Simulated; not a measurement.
# In3Ga3N6F: the cost of one run

Program: an electronic-structure code. Level of theory: DFT LDA, scalar-relativistic, plane waves, PAW. These are calculated values, not measurements.

2 further runs of the same task are left out: 2 set aside as unsound or not needed.

### Step 1. The structure to begin with

The structure is trigonal, space group P3m1 (No. 156). Conventional cell: a = 3.399 Å, b = 3.399 Å, c = 5.552 Å, α = 90.00°, β = 90.00°, γ = 120.00°. In (site symmetry 3m) is surrounded by 4 N at 2.13 to 2.20 Å. Ga (site symmetry 3m) has 4 N at 1.94 to 2.05 Å as nearest neighbours. N (site symmetry 3m) has 1 Ga at 1.94 Å and 3 In at 2.13 Å as nearest neighbours. N (site symmetry 3m) has 3 Ga at 2.05 Å and 1 In at 2.20 Å as nearest neighbours.

Coordinates:

```cif
data_structure
_symmetry_space_group_name_H-M 'P3m1'
_symmetry_Int_Tables_number 156
_cell_length_a 3.3993
_cell_length_b 3.3993
_cell_length_c 5.5516
_cell_angle_alpha 90.000
_cell_angle_beta 90.000
_cell_angle_gamma 120.000
_cell_volume 55.56
loop_
_atom_site_label
_atom_site_type_symbol
_atom_site_symmetry_multiplicity
_atom_site_Wyckoff_symbol
_atom_site_fract_x
_atom_site_fract_y
_atom_site_fract_z
_atom_site_occupancy
In1 In 1 a 0.00000 0.00000 0.99840 1
Ga1 Ga 1 c 0.66667 0.33333 0.49536 1
N1 N 1 c 0.66667 0.33333 0.14562 1
N2 N 1 a 0.00000 0.00000 0.60222 1
```

The structure comes from the Materials Project (structure only).

### Step 6. Plan of the scan

Atoms count from 1 in the order of the input.

A guest moved over a lattice plane through the rigid host; the plane is (1 0 1) of the conventional cell, half-way across the widest gap between atomic layers, origin above Ga6.

The axes are (1) place of F13 along a1: 8 values from 0.000 to 0.875, periodic; (2) place of F13 along a2: 8 values from 0.000 to 0.875, periodic.

Nothing else is relaxed (host rigid, guest held in the plane). Points are written as (first, second).

The two vectors of the plane (Å): (-1.660, -2.875, 5.453); (1.660, -2.875, 0.000).

(The set-up runs are not shown.)

### Step 7. Grid point (6/8, 4/8) of the map's two axes

input.yaml

```yaml
crystal:
  lattice:
    - [0.0, 0.0, 5.4533979827]
    - [0.0, -5.7500485149, 0.0]
    - [4.9796880869, 2.8750242574, 0.0]
  atoms:
    - { symbol: In, position: [0.996677853, 0.3333333333, 0.6666666667] }
    - { symbol: In, position: [0.996677853, 0.6666666667, 0.3333333333] }
    - { symbol: In, position: [0.996677853, 0.0, 0.0] }
    - { symbol: Ga, position: [0.4958988199, 0.6666666667, 0.6666666667] }
    - { symbol: Ga, position: [0.4958988199, 1.0, 0.3333333333] }
    - { symbol: Ga, position: [0.4958988199, 0.3333333333, 1.0] }
    - { symbol: "N", position: [0.1465065221, 0.6666666667, 0.6666666667] }
    - { symbol: "N", position: [0.1465065221, 1.0, 0.3333333333] }
    - { symbol: "N", position: [0.1465065221, 0.3333333333, 1.0] }
    - { symbol: "N", position: [0.602515805, 0.3333333333, 0.6666666667] }
    - { symbol: "N", position: [0.602515805, 0.6666666667, 0.3333333333] }
    - { symbol: "N", position: [0.602515805, 0.0, 0.0] }
    - { symbol: F, position: [1.2937455484, 0.9166666667, 1.002740989] }
basis:
  ecutwfc: 420
kpoints:
  mp_grid: { grid: [4, 6, 6] }
hamiltonian:
  xc: lda
  pseudopotentials: { kind: paw, paw: { folder: soft_1 } }
scf:
  occupations: { method: gaussian, width: 0.05 }
output:
  forces: true
  stress: true
  eigenvalues: true
  write_density: true
  write_potential: true
  elf: true
  volumetric_format: npy
```

On the command line:

```console
$ dft run input.yaml --threads 4 --pin off --max-ram 8192MiB --backend cpu --events-out ev --progress --plain --runs-dir out
```

What time and memory should one allow on 4 threads of Arm Neoverse V2, shared host?

About 37 s, with a peak of 0.91 GiB.
